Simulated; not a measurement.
# Mo: a test of stability by relaxation, part 2 of 3

Aim: for Mo, relax the cell and disturb the structure and relax it again.

DFT PBE, scalar-relativistic, plane waves, PAW.

### 4 Zero of the scan

input.yaml

```yaml
crystal:
  lattice:
    - [2.7701999795, 0.0, 0.0]
    - [-1.3850999898, 2.3990635558, 0.0]
    - [0.0, 0.0, 2.5259381491]
  atoms:
    - { symbol: Mo, position: [0.0, 0.0, 0.5] }
basis:
  ecutwfc: 420
kpoints:
  mp_grid: { grid: [12, 12, 14] }
hamiltonian:
  xc: pbe
scf:
  occupations: { method: gaussian, width: 0.15 }
output:
  forces: true
  stress: true
  eigenvalues: true
  write_density: true
  write_potential: true
  elf: true
  volumetric_format: npy
```

On the command line:

```
$ dft run input.yaml --threads 1 --pin off --max-ram 2560MiB --backend cpu --events-out ev --progress --plain --runs-dir out
```

What it wrote:

```text
Warning: RAYON_NUM_THREADS=1 ignored (pool sized by the plan → 1); use --threads N
Engine: dft, x86_64-unknown-linux-gnu
Pseudopotentials: kind: paw
Pseudopotential: Mo, paw, valence charge 14, recommended cutoff 420 eV (normal), Mo.paw
Functional definition: PBE
  parameter kappa = 0.804
  parameter beta = 0.06672455060314922
  exchange = pbe_x(kappa = kappa, mu = beta*pi^2/3)
  correlation = pbe_c(beta = beta)
Crystal: 1 atoms, lattice volume = 16.787 Å³
Basis set: ecut = 420 eV, 333 PW (Γ), exchange–correlation on 40×40×36 points (8 copies of the dense FFT grid, shifted against one another)
Bands: 11, of which v1, the nominal top of the filled ones, is band 7 counted from 1 (6 counted from 0)
Symmetry: 24 space group operations
Space group: P6/mmm (ITA 191), of the structure as read, at distance tolerance 2.6e-5 Å
k-points: 152 of 2016
Non-local potential: Mo, projectors of the file, l = 0: 3, l = 1: 2, l = 2: 2, l = 3: 1
PAW form: soft (Blöchl's): semilocal exchange-correlation on the pseudo side does not see the compensation charge
PAW one-centre angular grid: Mo, 590 points (default); XC on 64 Gauss nodes
Initial density: superposition of atomic densities (neutral atoms: chi_scale 0, normalization atom), corrected by the library's trained network
Initial wavefunctions: pseudopotential atomic-orbital guess
Functional: x = pbe(κ = 0.804, μ = 0.2195149727645171), c = pbe(β = 0.06672455060314922)
SCF iter   1: F=—  HF=-4955.157783 eV  |F-HF|=—  |Δ(HF+E_count)|=         —  Δρ=9.06e-3  dr2=1.23e-2  ethr=1.77e-3  ⟨swp⟩=5.0  Hψ=9343  notcnv=0
preconditioner: auto → none  [metal: Δε(μ)=0.014 eV  Ē_g=7.557 eV  σ=0.150 eV  W_gap=0.05  n_scr=8 (ndim 8)  ℏωp=22.2 eV  f_vac=0.000  D(μ)=0.93/eV (n_scr^D=8)  sad-step TF]
SCF iter   2: F=—  HF=-4955.153942 eV  |F-HF|=—  |Δ(HF+E_count)|=   3.84e-3  Δρ=4.55e-3  dr2=3.69e-3  ethr=8.78e-5  ⟨swp⟩=1.0  Hψ=2888  notcnv=0
SCF iter   3: F=—  HF=-4955.152543 eV  |F-HF|=—  |Δ(HF+E_count)|=   1.40e-3  Δρ=6.02e-4  dr2=3.10e-5  ethr=2.64e-5  ⟨swp⟩=2.6  Hψ=2650  notcnv=0
SCF iter   4: F=—  HF=-4955.152538 eV  |F-HF|=—  |Δ(HF+E_count)|=   5.15e-6  Δρ=2.28e-4  dr2=8.88e-6  ethr=2.21e-7  ⟨swp⟩=2.0  Hψ=2756  notcnv=0
iter 5 did not close the SCF: its close was put off for the readings that it lacked (scf_convergence_deferred on its scf_iter line)
SCF iter   5: F=-4955.152535 eV  HF=-4955.152535 eV  |F-HF|=7.57e-9  |Δ(HF+E_count)|=   3.42e-6  Δρ=3.89e-5  dr2=9.48e-8  ethr=6.35e-8  ⟨swp⟩=2.1  Hψ=2425  notcnv=0
SCF iter   6: F=-4955.152535 eV  HF=-4955.152535 eV  |F-HF|=3.34e-9  |Δ(HF+E_count)|=   3.63e-8  Δρ=7.06e-6  dr2=5.12e-9  ethr=6.77e-10  ⟨swp⟩=5.3  Hψ=9387  notcnv=0
SCF 1 converged in 6 iterations: F = -4955.152535 eV  dr2 = 5.12e-9
SCF converged after 6 iterations
Free energy (F): -4955.152535 eV
Harris-Foulkes:  -4955.152535 eV  (|F-HF|=3.34e-9)
Internal energy: -4955.141656 eV  (E = F + TS)
E sigma→0 (E₀):  -4955.147095 eV
Entropy (-TS):   -0.010879 eV (-10.879 meV/atom)
Fermi energy:    19.270615 eV
--- Per-component energies (eV) ---
  E_band       = -76.121185
  E_kinetic    = 441.598757
  E_local      = -870.754662  (includes V_loc(G=0)·N_el)
  E_nonlocal   = 144.464287
  E_hartree    = 290.850741
  E_xc         = -183.017586
  E_vxc        = -228.386048  (∫ρ·V_xc dr)
  E_paw        = -3201.832792  (= ΣΔE_a)
  E_vpaw       = -144.746357  (= ΣTr[D̂ρ^β])
  E_aug_tail   = 0.000041  (compensation charges beyond the density's cutoff)
  E_ewald      = -1576.450441
  E_smearing   = -0.010879  (= −TS)
  E_closure    = 0.000000  (closes the sum)
  Σ components = -4955.152535   (vs F -4955.152535, Δ=0.00e0)
--- Forces (eV/Å), atoms counted from 1 ---
  atom   1  Mo    -0.00000000     0.00000000     0.00000000
  max |Σ_I F_I| component: 1.64e-32 eV/Å
--- Stress (GPa, compression-positive) ---
        0.887256      -0.000000      -0.000000
       -0.000000       0.887256       0.000000
       -0.000000       0.000000      -1.561752
  P = ⅓ Tr σ = 0.0709 GPa (0.709 kbar)
--- Band table (eV; the first three rows and the last of 152) ---
  k-point 0: bands = ["-41.7390", "-15.0953", "-15.0953", "-14.8644", "12.5724", "15.0107", "18.3675", "18.3675", "23.4187", "23.4187", "32.0206"]
  k-point 1: bands = ["-41.7260", "-15.0866", "-15.0866", "-14.9646", "12.7293", "15.2245", "18.4076", "18.4076", "23.1793", "23.1793", "32.1229"]
  k-point 2: bands = ["-41.6896", "-15.2398", "-15.0620", "-15.0620", "13.1466", "15.8650", "18.5219", "18.5219", "22.5616", "22.5616", "32.4263"]
  k-point 151: bands = ["-41.2628", "-16.4527", "-15.7212", "-15.7212", "15.4999", "15.4999", "19.2605", "19.2605", "24.5593", "30.1182", "33.7336"]
```

Wall time 2.1 s (1 thread of Intel Xeon Platinum 8488C (Sapphire Rapids), shared host); peak memory 0.34 GiB.

Density in a lattice plane of the grid's cell (edges 2.77 and 2.53 Å, at 0.000 of the third edge), which holds Mo.

Ten even steps from '0' (0.18 e/Å³) to '9' (6.53 e/Å³):
```
000000000000000000000000
111000000000000000000011
221110000000000000001112
443211000000000000011234
665432100000000000123456
887653210000000001235678
999864311000000011346899
999975321000000012357999
999986421000000012468999
999975321000000012357999
999864311000000011346899
887653210000000001235678
665432100000000000123456
443211000000000000011234
221110000000000000001112
111000000000000000000011
000000000000000000000000
000000000000000000000000
```
Columns run along the first of these edges and rows up along the second, over one cell in 24 and 18 even steps from the bottom left corner. Atoms in the plane (fractional): Mo at (0.00, 0.50).

ELF in the same plane.

Ten even steps from ' ' (0.18) to '@' (0.76):
```
::::::::..........::::------::::..........::::::
====--::::..    ....::::--::::....    ..::::--==
##**++==::..        ..::::::..        ..::==++**
@@@@%%**++--..        ..::..        ..--++**%%@@
@@@@@@%%##++--..      ......      ..--++##%%@@@@
@@@@@@@@%%##++--..    ......    ..--++##%%@@@@@@
**##%%@@@@%%##++::......::......::++##%%@@@@%%##
--==**%%@@@@%%**--::....::....::--**%%@@@@%%**==
::--++%%@@@@%%**==::....::....::==**%%@@@@%%++--
--==**%%@@@@%%**--::....::....::--**%%@@@@%%**==
**##%%@@@@%%##++::......::......::++##%%@@@@%%##
@@@@@@@@%%##++--..    ......    ..--++##%%@@@@@@
@@@@@@%%##++--..      ......      ..--++##%%@@@@
@@@@%%**++--..        ..::..        ..--++**%%@@
##**++==::..        ..::::::..        ..::==++**
====--::::..    ....::::--::::....    ..::::--==
::::::::..........::::------::::..........::::::
::::::::::::::::::::----------::::::::::::::::::
```
Columns run along the first of these edges and rows up along the second, over one cell in 24 and 18 even steps from the bottom left corner. Atoms in the plane (fractional): Mo at (0.00, 0.50).

Both are smooth fields of the valence electrons: close to the nuclei they are not physical.

The reference gives a free energy of -4955.1525 eV, pressure 0.07 GPa, largest force 0.000 eV/Å and gap on the mesh none (metal).

### 5 The disturbance

Cell sheared at random, sigma 0.01. Displacements in the unstrained cell, with the mean shift removed:

```
atom  ux (Å)  uy (Å)  uz (Å)
 Mo1   0.000   0.000   0.000
```

Strain (xx, yy, zz, yz, xz, xy; engineering shear): (-0.0056, -0.0102, 0.0158, -0.0066, 0.0138, -0.0149).

### 6 Single point of the disturbed structure

input.yaml

```yaml
crystal:
  lattice:
    - [2.7547354326, -0.0206271112, 0.0191606494]
    - [-1.3952313187, 2.3849655735, -0.0175355816]
    - [0.0174711629, -0.008375971, 2.5657416559]
  atoms:
    - { symbol: Mo, position: [0.0, 0.0, 0.5] }
basis:
  ecutwfc: 420
kpoints:
  mp_grid: { grid: [12, 12, 14] }
hamiltonian:
  xc: pbe
scf:
  occupations: { method: gaussian, width: 0.15 }
output:
  forces: true
  stress: true
  eigenvalues: true
```

On the command line:

```
$ dft run input.yaml --threads 1 --pin off --max-ram 2560MiB --backend cpu --events-out ev --progress --plain --runs-dir out
```

What it wrote, cut to the lines that bear on the results:

```text
Warning: RAYON_NUM_THREADS=1 ignored (pool sized by the plan → 1); use --threads N
[...]
Pseudopotentials: kind: paw
Pseudopotential: Mo, paw, valence charge 14, recommended cutoff 420 eV (normal), Mo.paw
Functional definition: PBE
[...]
Crystal: 1 atoms, lattice volume = 16.782 Å³
Basis set: ecut = 420 eV, 329 PW (Γ), exchange–correlation on 40×40×36 points (8 copies of the dense FFT grid, shifted against one another)
[...]
Fermi energy:    19.326999 eV
[...]
--- Forces (eV/Å), atoms counted from 1 ---
  atom   1  Mo     0.00000000     0.00000000     0.00000000
[...]
--- Stress (GPa, compression-positive) ---
        3.404358      -0.679576       1.262263
       -0.679576       3.195951      -0.606027
        1.262264      -0.606027      -5.610371
  P = ⅓ Tr σ = 0.3300 GPa (3.300 kbar)
--- Band table (eV; the first three rows and the last of 1012) ---
  k-point 0: bands = ["-41.7244", "-15.0550", "-15.0165", "-14.9656", "12.5782", "15.0630", "18.2493", "18.5869", "23.3026", "23.3711", "32.2067"]
[...]
```

Wall time 9.7 s (1 thread of Intel Xeon Platinum 8488C (Sapphire Rapids), shared host); peak memory 0.5 GiB.

(Continued in part 3 of 3.)
